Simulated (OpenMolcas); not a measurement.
# Cr⁴⁺ among point charges: CASSCF and CASPT2 levels and susceptibility

How does a field of 5 point charges split the states of Cr⁴⁺, and what χT follows?

Program: OpenMolcas 26.06. Level of theory: state-averaged CASSCF and CASPT2, spin-orbit coupling by RASSI with atomic mean-field integrals. These are calculated values, not measurements, unless marked.

### 1 The system

```
Species                           : Cr⁴⁺ (chromium, Z = 24, 20 electrons)
Basis                             : ANO-RCC-VDZP [5s4p2d1f], 34 functions
Scalar Hamiltonian                : DKH2, point nucleus
Inactive shells                   : 1s 2s 2p 3s 3p
Active space                      : 2 electrons in 5 orbitals (3d)
Some configurations of this space : 3d²
Orbitals                          : optimised for each spin and parity, averaged over all roots
```

Outer shells as boxes (Hund's rule):

3d2
```
3d [↑ ][↑ ][  ][  ][  ]
```

The ion sits among 5 point charges of -2.5 e arranged as a trigonal bipyramid (D3h), 2.1 Å from the ion, with the axial distance 1.911 Å.

The work runs as a chain of OpenMolcas steps in one folder; each step below is one input file. Labels, J, g values, rates, χT and fits are worked out afterwards by a script from the matrices that RASSI stores.

### 2 Basis and integrals

a.inp reads:

```
&GATEWAY
Coord
1

Cr 0.0 0.0 0.0
Basis=ANO-RCC-VDZP
Group=NoSym
NoMove
AngMom=0.0 0.0 0.0
AMFI
XField
5 Angstrom 0
2.100000 0.000000 0.000000 -2.500000
-1.050000 1.818653 0.000000 -2.500000
-1.050000 -1.818653 0.000000 -2.500000
0.000000 0.000000 1.911000 -2.500000
0.000000 0.000000 -1.911000 -2.500000
&SEWARD
```

On the command line:

```sh
$ OMP_NUM_THREADS=1 MOLCAS_MEM=1689 MOLCAS_PROJECT=a pymolcas a.inp > a.log
```

Output:

```text
Basis set label: CR.ANO-RCC...5S4P2D1F.

      Electronic valence basis set:
      ------------------
      Associated Effective Charge  24.000000 au
      Associated Actual Charge     24.000000 au
      Nuclear Model: Point charge

      Shell  nPrim  nBasis  Cartesian Spherical Contaminant
         s      21       5        X
         p      15       4        X
         d      10       2                 X
         f       6       1                 X
                  Relativistic Douglas-Kroll-Hess integrals:
                    - DKH order of Hamiltonian: 2
                    - DKH order of Properties : 0
                  Atomic mean-field integrals
```

### 3 Reference wave functions, triplets, 10 roots

a.inp reads:

```
&RASSCF
FileOrb=start.orb
Symmetry=1
Spin=3
nActEl=2 0 0
Inactive=9
Ras2=5
CIRoot=10 10 1
SDav=10
CIMx=300
Iter=120 100
PrWF=0.3
OrbListing=Nothing
MaxOrb=0
>>> COPY $Project.JobIph JOB001
```

start.orb holds the contracted functions of the basis, ordered by shell, or the orbitals of the step before.

Output:

```text
Wave function specifications:
      -----------------------------

      Number of closed shell electrons          18
      Number of electrons in active shells       2
      Max number of holes in RAS1 space          0
      Max nr of electrons in RAS3 space          0
      Number of inactive orbitals                9
      Number of active orbitals                  5
      Number of secondary orbitals              20
      Spin quantum number                      1.0
      State symmetry                             1
Orbital specifications:
      -----------------------

      Symmetry species                           1
                                                 a
      Frozen orbitals                            0
      Inactive orbitals                          9
      Active orbitals                            5
      RAS1 orbitals                              0
      RAS2 orbitals                              5
      RAS3 orbitals                              0
      Secondary orbitals                        20
      Deleted orbitals                           0
      Number of basis functions                 34
      Number of CSFs                            10
      Number of root(s) required                10
      Iter CI   SX   CI       RASSCF       Energy    max ROT     max BLB   max BLB  Level Ln srch  Step   QN
          iter iter root      energy       change     param      element    value   shift minimum  type update
 Nr of preliminary CI iterations:   1
      Total energies have been shifted. Add                -1000.00 au
        1   1    8    0   -58.62742948    0.00E+00   3.04E-01*   9  22 1 -6.18E-01*  0.00   0.00    SX    NO
        2   1    8    0   -59.06098493   -4.34E-01* -3.54E-02    7  20 1  1.80E-01*  0.12   0.00    SX    NO
        3   1    7    0   -59.07274200   -1.18E-02* -2.41E-02    9  22 1 -2.72E-02*  0.05   0.00    SX    NO
        4   1    7    0   -59.07366999   -9.28E-04* -1.31E-02    7  20 1  1.40E-02*  0.08   0.00    SX    NO
        5   1    7    0   -59.07384335   -1.73E-04*  5.81E-03    9  22 1 -5.63E-03*  0.07   0.66    QN   YES
        6   1    6    0   -59.07390731   -6.40E-05*  8.64E-04    9  22 1 -5.26E-04*  0.07   1.00    QN   YES
        7   1    6    0   -59.07390770   -3.95E-07*  3.41E-04    7  20 1  2.56E-04*  0.07   0.68    QN   YES
        8   1    5    0   -59.07390782   -1.19E-07*  3.96E-05    8  10 1 -2.45E-05   0.07   1.00    QN   YES
        9   1    5    0   -59.07390782   -6.73E-10  -1.38E-05    8  10 1 -7.99E-06   0.07   0.74    QN   YES
      Convergence after  9 iterations
       10   1    5    0   -59.07390782   -2.35E-10  -1.38E-05    8  10 1 -2.30E-06   0.07   0.74    QN   YES
      Natural orbitals and occupation numbers for root  1
      sym 1:   0.500000   0.500000   0.000000   0.500000   0.500000
      Natural orbitals and occupation numbers for root  2
      sym 1:   0.500000   0.500000  -0.000000   0.500000   0.500000
      Natural orbitals and occupation numbers for root  3
      sym 1:   0.340337   0.659663  -0.000000   0.659663   0.340337
::    RASSCF root number  1 Total energy:  -1059.11208585
::    RASSCF root number  2 Total energy:  -1059.11207203
::    RASSCF root number  3 Total energy:  -1059.10544340
::    RASSCF root number  4 Total energy:  -1059.10066248
::    RASSCF root number  5 Total energy:  -1059.10066248
::    RASSCF root number  6 Total energy:  -1059.08883588
::    RASSCF root number  7 Total energy:  -1059.08883588
::    RASSCF root number  8 Total energy:  -1059.03260255
::    RASSCF root number  9 Total energy:  -1058.99893884
::    RASSCF root number 10 Total energy:  -1058.99893884
```

### 4 Reference wave functions, singlets, 15 roots

a.inp reads:

```
&RASSCF
FileOrb=start.orb
Symmetry=1
Spin=1
nActEl=2 0 0
Inactive=9
Ras2=5
CIRoot=15 15 1
SDav=15
CIMx=300
Iter=120 100
PrWF=0.3
OrbListing=Nothing
MaxOrb=0
>>> COPY $Project.JobIph JOB002
```

Output:

```text
Wave function specifications:
      -----------------------------

      Number of closed shell electrons          18
      Number of electrons in active shells       2
      Max number of holes in RAS1 space          0
      Max nr of electrons in RAS3 space          0
      Number of inactive orbitals                9
      Number of active orbitals                  5
      Number of secondary orbitals              20
      Spin quantum number                      0.0
      State symmetry                             1
Orbital specifications:
      -----------------------

      Symmetry species                           1
                                                 a
      Frozen orbitals                            0
      Inactive orbitals                          9
      Active orbitals                            5
      RAS1 orbitals                              0
      RAS2 orbitals                              5
      RAS3 orbitals                              0
      Secondary orbitals                        20
      Deleted orbitals                           0
      Number of basis functions                 34
      Number of CSFs                            15
      Number of root(s) required                15
      Iter CI   SX   CI       RASSCF       Energy    max ROT     max BLB   max BLB  Level Ln srch  Step   QN
          iter iter root      energy       change     param      element    value   shift minimum  type update
 Nr of preliminary CI iterations:   1
      Total energies have been shifted. Add                -1000.00 au
        1   1    7    0   -58.98911733    0.00E+00   1.50E-02   12  25 1 -8.44E-03*  0.07   0.00    SX    NO
        2   1    7    0   -58.98969477   -5.77E-04*  4.47E-03    7  20 1 -8.88E-03*  0.05   0.00    SX    NO
        3   1    6    0   -58.98974731   -5.25E-05* -2.99E-03    7  20 1  3.09E-03*  0.06   0.00    SX    NO
        4   1    6    0   -58.98975793   -1.06E-05*  1.84E-03    7  20 1 -1.39E-03*  0.05   0.00    SX    NO
        5   1    6    0   -58.98976049   -2.55E-06*  7.08E-04    7  20 1  6.31E-04*  0.06   0.65    QN   YES
        6   1    5    0   -58.98976148   -9.92E-07* -2.69E-05    9  22 1  2.86E-05   0.06   1.00    QN   YES
        7   1    4    0   -58.98976148   -1.12E-09   7.43E-06    9  22 1 -1.15E-05   0.06   0.72    QN   YES
      Convergence after  7 iterations
        8   1    4    0   -58.98976148   -2.06E-10   7.43E-06    7  14 1 -4.25E-07   0.06   0.72    QN   YES
      Natural orbitals and occupation numbers for root  1
      sym 1:   0.483579   0.516421  -0.000000   0.483579   0.516421
      Natural orbitals and occupation numbers for root  2
      sym 1:   0.516421   0.483579  -0.000000   0.483579   0.516421
      Natural orbitals and occupation numbers for root  3
      sym 1:   0.236246   0.695325   0.136858   0.236246   0.695326
::    RASSCF root number  1 Total energy:  -1059.03670530
::    RASSCF root number  2 Total energy:  -1059.03670530
::    RASSCF root number  3 Total energy:  -1059.03627865
::    RASSCF root number  4 Total energy:  -1059.02203177
::    RASSCF root number  5 Total energy:  -1059.02203177
::    RASSCF root number  6 Total energy:  -1059.01473151
::    RASSCF root number  7 Total energy:  -1059.01473151
::    RASSCF root number  8 Total energy:  -1059.00032941
::    RASSCF root number  9 Total energy:  -1059.00027735
::    RASSCF root number 10 Total energy:  -1058.98097987
::    RASSCF root number 11 Total energy:  -1058.98097986
::    RASSCF root number 12 Total energy:  -1058.96350453
::    RASSCF root number 13 Total energy:  -1058.96350453
::    RASSCF root number 14 Total energy:  -1058.95641042
::    RASSCF root number 15 Total energy:  -1058.81722043
```

### 5 State interaction with spin-orbit coupling

a.inp reads:

```
&RASSI
NrOfJobIphs=2 10 15
1 2 3 4 5 6 7 8 9 10
1 2 3 4 5 6 7 8 9 10 11 12 13 14 15
IphNames
JOB001
JOB002
EJob
SpinOrbit
DIPRint=1.0
SOCoupling=1000.0
Subsets=2
Property=9
'ANGMOM' 1 'ANGMOM' 2 'ANGMOM' 3 'MLTPL  1' 1 'MLTPL  1' 2 'MLTPL  1' 3
'AMFI' 1 'AMFI' 2 'AMFI' 3
SOProperty=3
'ANGMOM' 1 'ANGMOM' 2 'ANGMOM' 3
```

Output:

```text
SPIN-FREE ENERGIES:
  (Shifted by EMIN (a.u.) =      -1059.1120858475)

 SF State       Relative EMIN(au)   Rel lowest level(eV)    D:o, cm**(-1)      L_eff

     1             0.0000000000        0.0000000000              0.0000         3.0
     2             0.0000138177        0.0003759994              3.0326         3.0
     3             0.0066424472        0.1807501965           1457.8487         3.0
     4             0.0114233695        0.3108457195           2507.1398         2.9
     5             0.0114233709        0.3108457570           2507.1401         2.9
     6             0.0232499630        0.6326637245           5102.7771         3.0
     7             0.0232499664        0.6326638157           5102.7778         3.0
    11             0.0753805466        2.0512091692          16544.1177         2.1
    12             0.0753805466        2.0512091692          16544.1177         2.1
    13             0.0758071935        2.0628188214          16637.7558         2.2
     8             0.0794832976        2.1628507114          17444.5674         1.1
    14             0.0900540806        2.4504963707          19764.5861         2.0
    15             0.0900540821        2.4504964121          19764.5865         2.0
    16             0.0973543379        2.6491464911          21366.8074         4.0
    17             0.0973543379        2.6491464911          21366.8074         4.0
    18             0.1117564361        3.0410475487          24527.7026         4.0
    19             0.1118084926        3.0424640767          24539.1277         4.0
     9             0.1131470029        3.0788867995          24832.8968         1.1
    10             0.1131470060        3.0788868827          24832.8974         1.1
    20             0.1311059820        3.5675755150          28774.4371         4.0
    21             0.1311059838        3.5675755634          28774.4375         4.0
    22             0.1485813185        4.0431036456          32609.8301         3.9
    23             0.1485813208        4.0431037101          32609.8306         3.9
    24             0.1556754317        4.2361443019          34166.8080         3.8
    25             0.2948654219        8.0236968857          64715.4798         0.3
     Dipole printing threshold changed to   1.00000000E+00

++ Dipole transition strengths (spin-free states):
   -----------------------------------------------
     for osc. strength at least  1.00000000E+00

  ( Max oscillator strength is only    8.0441923300003785E-006 )
--
Eigenvalues of complex Hamiltonian:
   -----------------------------------
  (Shifted by EMIN (a.u.) =      -1059.1120858475)

 SO State       Relative EMIN(au)   Rel lowest level(eV)    D:o, cm**(-1)     J-value

     1            -0.0024010991        0.0000000012              0.0000         1.5
     2            -0.0024010991        0.0000000000              0.0000         1.5
     3            -0.0000778420        0.0632190482            509.8960         1.7
     4            -0.0000640633        0.0635939847            512.9201         1.7
     5             0.0022718719        0.1271580197           1025.5986         1.6
     6             0.0022718719        0.1271580197           1025.5986         1.6
     7             0.0052688158        0.2087090173           1683.3517         2.4
     8             0.0059671536        0.2277117587           1836.6192         2.6
     9             0.0059671539        0.2277117652           1836.6192         2.6
    10             0.0106661700        0.3555785080           2867.9341         2.9
    11             0.0117354569        0.3846752863           3102.6154         3.3
    12             0.0117354579        0.3846753151           3102.6157         3.3
    13             0.0119177886        0.3896367838           3142.6326         2.8
    14             0.0119177886        0.3896367842           3142.6326         2.8
    15             0.0119391492        0.3902180370           3147.3207         3.7
    16             0.0219749384        0.6633057737           5349.9219         2.8
    17             0.0219749383        0.6633057715           5349.9218         2.8
    18             0.0235487844        0.7061323050           5695.3411         2.9
    19             0.0235487877        0.7061323952           5695.3419         2.9
    20             0.0248235212        0.7408196589           5975.1135         2.6
    21             0.0248235745        0.7408211114           5975.1252         2.6
    22             0.0748941104        2.1033098007          16964.3376         1.9
    23             0.0748941104        2.1033098014          16964.3376         1.9
    24             0.0752566290        2.1131744346          17043.9012         2.1
    25             0.0800050981        2.2423868633          18086.0698         1.4
    26             0.0800050982        2.2423868640          18086.0698         1.4
    27             0.0800073680        2.2424486308          18086.5680         1.6
    28             0.0898949049        2.5115022154          20256.6315         1.1
    29             0.0898949064        2.5115022562          20256.6318         1.1
    30             0.0973784757        2.7151405519          21899.0854         1.6
    31             0.0973784757        2.7151405519          21899.0854         1.6
    32             0.1117823641        3.1070903225          25060.3735         2.9
    33             0.1118344063        3.1085064607          25071.7954         2.9
    34             0.1123825622        3.1234225424          25192.1018         1.1
    35             0.1124095589        3.1241571606          25198.0268         1.2
    36             0.1132016941        3.1457122576          25371.8804         1.4
    37             0.1132016971        3.1457123406          25371.8811         1.4
    38             0.1141315856        3.1710158946          25575.9680         1.1
    39             0.1141315856        3.1710158941          25575.9680         1.1
    40             0.1311278865        3.6335088022          29306.2249         3.5
    41             0.1311278882        3.6335088507          29306.2253         3.5
Weights of the five most important spin-orbit-free states for each spin-orbit state.

 SO State  Total energy (au)           Spin-free states, spin, and weights
 -------------------------------------------------------------------------------------------------------
    1        -0.002401       1 1.0  0.4997    2 1.0  0.4968    7 1.0  0.0029   14 0.0  0.0005    5 1.0  0.0000
    2        -0.002401       1 1.0  0.4997    2 1.0  0.4968    6 1.0  0.0029   15 0.0  0.0005    4 1.0  0.0000
    3        -0.000078       1 1.0  0.9970    6 1.0  0.0015    7 1.0  0.0015   18 0.0  0.0000    3 1.0  0.0000
    4        -0.000064       2 1.0  0.9970    6 1.0  0.0015    7 1.0  0.0015   19 0.0  0.0000    3 1.0  0.0000
    5         0.002272       2 1.0  0.5013    1 1.0  0.4984   17 0.0  0.0001   16 0.0  0.0001   15 0.0  0.0000
    6         0.002272       2 1.0  0.5013    1 1.0  0.4984   16 0.0  0.0001   17 0.0  0.0001   15 0.0  0.0000
    7         0.005269       3 1.0  0.8028    4 1.0  0.0980    5 1.0  0.0980   13 0.0  0.0012   10 1.0  0.0000
    8         0.005967       3 1.0  0.8853    4 1.0  0.1130    6 1.0  0.0007    7 1.0  0.0007   12 0.0  0.0003
    9         0.005967       3 1.0  0.8853    5 1.0  0.1130    7 1.0  0.0007    6 1.0  0.0007   11 0.0  0.0003
   10         0.010666       4 1.0  0.5000    5 1.0  0.5000   10 1.0  0.0000    9 1.0  0.0000    6 1.0  0.0000
   11         0.011735       4 1.0  0.8585    3 1.0  0.1143    6 1.0  0.0131    7 1.0  0.0131   12 0.0  0.0009
   12         0.011735       5 1.0  0.8585    3 1.0  0.1143    6 1.0  0.0131    7 1.0  0.0131   11 0.0  0.0009
```

These steps took 4.9 s in all on 1 thread of Arm Neoverse V1, shared host.

Spin-free states, with their symmetry labels:

| state | degeneracy | E (cm-1) | free-ion L (%) |
| --- | --- | --- | --- |
| 3A2 | 1 | 0 | F (100) |
| 3A1 | 1 | 3 | F (100) |
| 3A2 | 1 | 1458 | F (97) |
| 3E | 2 | 2507 | F (96) |
| 3E | 2 | 5103 | F (100) |
| 1E | 2 | 16544 | D (96) |
| 1A1 | 1 | 16638 | D (91) |
| 3A2 | 1 | 17445 | P (97) |
| 1E | 2 | 19765 | D (99) |
| 1E | 2 | 21367 | G (100) |
| 1A1 | 1 | 24528 | G (100) |
| 1A2 | 1 | 24539 | G (100) |
| 3E | 2 | 24833 | P (96) |
| 1E | 2 | 28774 | G (99) |
| 1E | 2 | 32610 | G (96) |
| 1A1 | 1 | 34167 | G (91) |
| 1A1 | 1 | 64715 | S (97) |

With spin-orbit coupling:

```json
{"E (cm-1)": "0.0", "Degeneracy": "2", "Label": "E", "2S+1": "3", "g": "0.00 0.00 2.00"}
{"E (cm-1)": "509.9", "Degeneracy": "1", "Label": "A1", "2S+1": "3", "g": ""}
{"E (cm-1)": "512.9", "Degeneracy": "1", "Label": "A2", "2S+1": "3", "g": ""}
{"E (cm-1)": "1026", "Degeneracy": "2", "Label": "E", "2S+1": "3", "g": "0.00 0.00 10.00"}
{"E (cm-1)": "1683", "Degeneracy": "1", "Label": "A1", "2S+1": "3", "g": ""}
{"E (cm-1)": "1837", "Degeneracy": "2", "Label": "E", "2S+1": "3", "g": "0.00 0.00 3.77"}
{"E (cm-1)": "2868", "Degeneracy": "1", "Label": "A2", "2S+1": "3", "g": ""}
{"E (cm-1)": "3103", "Degeneracy": "2", "Label": "E", "2S+1": "3", "g": "0.00 0.00 2.17"}
{"E (cm-1)": "3143", "Degeneracy": "2", "Label": "E", "2S+1": "3", "g": "0.00 0.00 5.96"}
{"E (cm-1)": "3147", "Degeneracy": "1", "Label": "A1", "2S+1": "3", "g": ""}
{"E (cm-1)": "5350", "Degeneracy": "2", "Label": "E", "2S+1": "3", "g": "0.00 0.00 0.05"}
{"E (cm-1)": "5695", "Degeneracy": "2", "Label": "E", "2S+1": "3", "g": "0.00 0.00 4.03"}
{"E (cm-1)": "5975", "Degeneracy": "2", "Label": "", "2S+1": "3", "g": "0.00 0.00 7.99"}
{"E (cm-1)": "16964", "Degeneracy": "2", "Label": "E", "2S+1": "1", "g": "0.00 0.00 2.21"}
{"E (cm-1)": "17044", "Degeneracy": "1", "Label": "A1", "2S+1": "1", "g": ""}
{"E (cm-1)": "18086", "Degeneracy": "2", "Label": "E", "2S+1": "3", "g": "0.00 0.00 3.79"}
{"E (cm-1)": "18087", "Degeneracy": "1", "Label": "A1", "2S+1": "3", "g": ""}
{"E (cm-1)": "20257", "Degeneracy": "2", "Label": "E", "2S+1": "1", "g": "0.00 0.00 4.01"}
{"E (cm-1)": "21899", "Degeneracy": "2", "Label": "E", "2S+1": "1", "g": "0.00 0.00 7.99"}
{"E (cm-1)": "25060", "Degeneracy": "1", "Label": "A1", "2S+1": "1", "g": ""}
{"E (cm-1)": "25072", "Degeneracy": "1", "Label": "A2", "2S+1": "1", "g": ""}
{"E (cm-1)": "25192", "Degeneracy": "1", "Label": "A2", "2S+1": "3", "g": ""}
{"E (cm-1)": "25198", "Degeneracy": "1", "Label": "A1", "2S+1": "3", "g": ""}
{"E (cm-1)": "25372", "Degeneracy": "2", "Label": "E", "2S+1": "3", "g": "0.00 0.00 2.00"}
```

Labels of spin-orbit levels are those of the rotation subgroup (D3 for D3h). Principal g values are given for doublets only; a zero marks a field direction without first-order Zeeman splitting.

Powder χT (cm³ K/mol): 0.13 at 2 K, 0.13 at 5 K, 0.14 at 10 K, 0.15 at 20 K, 0.19 at 50 K, 0.26 at 100 K, 0.33 at 150 K, 0.41 at 200 K, 0.50 at 250 K, 0.59 at 300 K.

Orbitals of the lowest block (energies include the constant potential of the surroundings):

| shell | space | energy (hartree) | mean occupation | ⟨r²⟩ (bohr²) |
| --- | --- | --- | --- | --- |
| 1s | inactive | -221.0521 | 2.000 | 0.00539 |
| 2s | inactive | -25.6800 | 2.000 | 0.100 |
| 2p | inactive | -21.3102 | 6.000 | 0.0823 |
| 3s | inactive | -2.3131 | 2.000 | 0.890 |
| 3p | inactive | -0.9831 | 6.000 | 0.997 |
| 3d | RAS2 |  | 2.000 | 1.27 |

(Continued in part 2 of 2.)
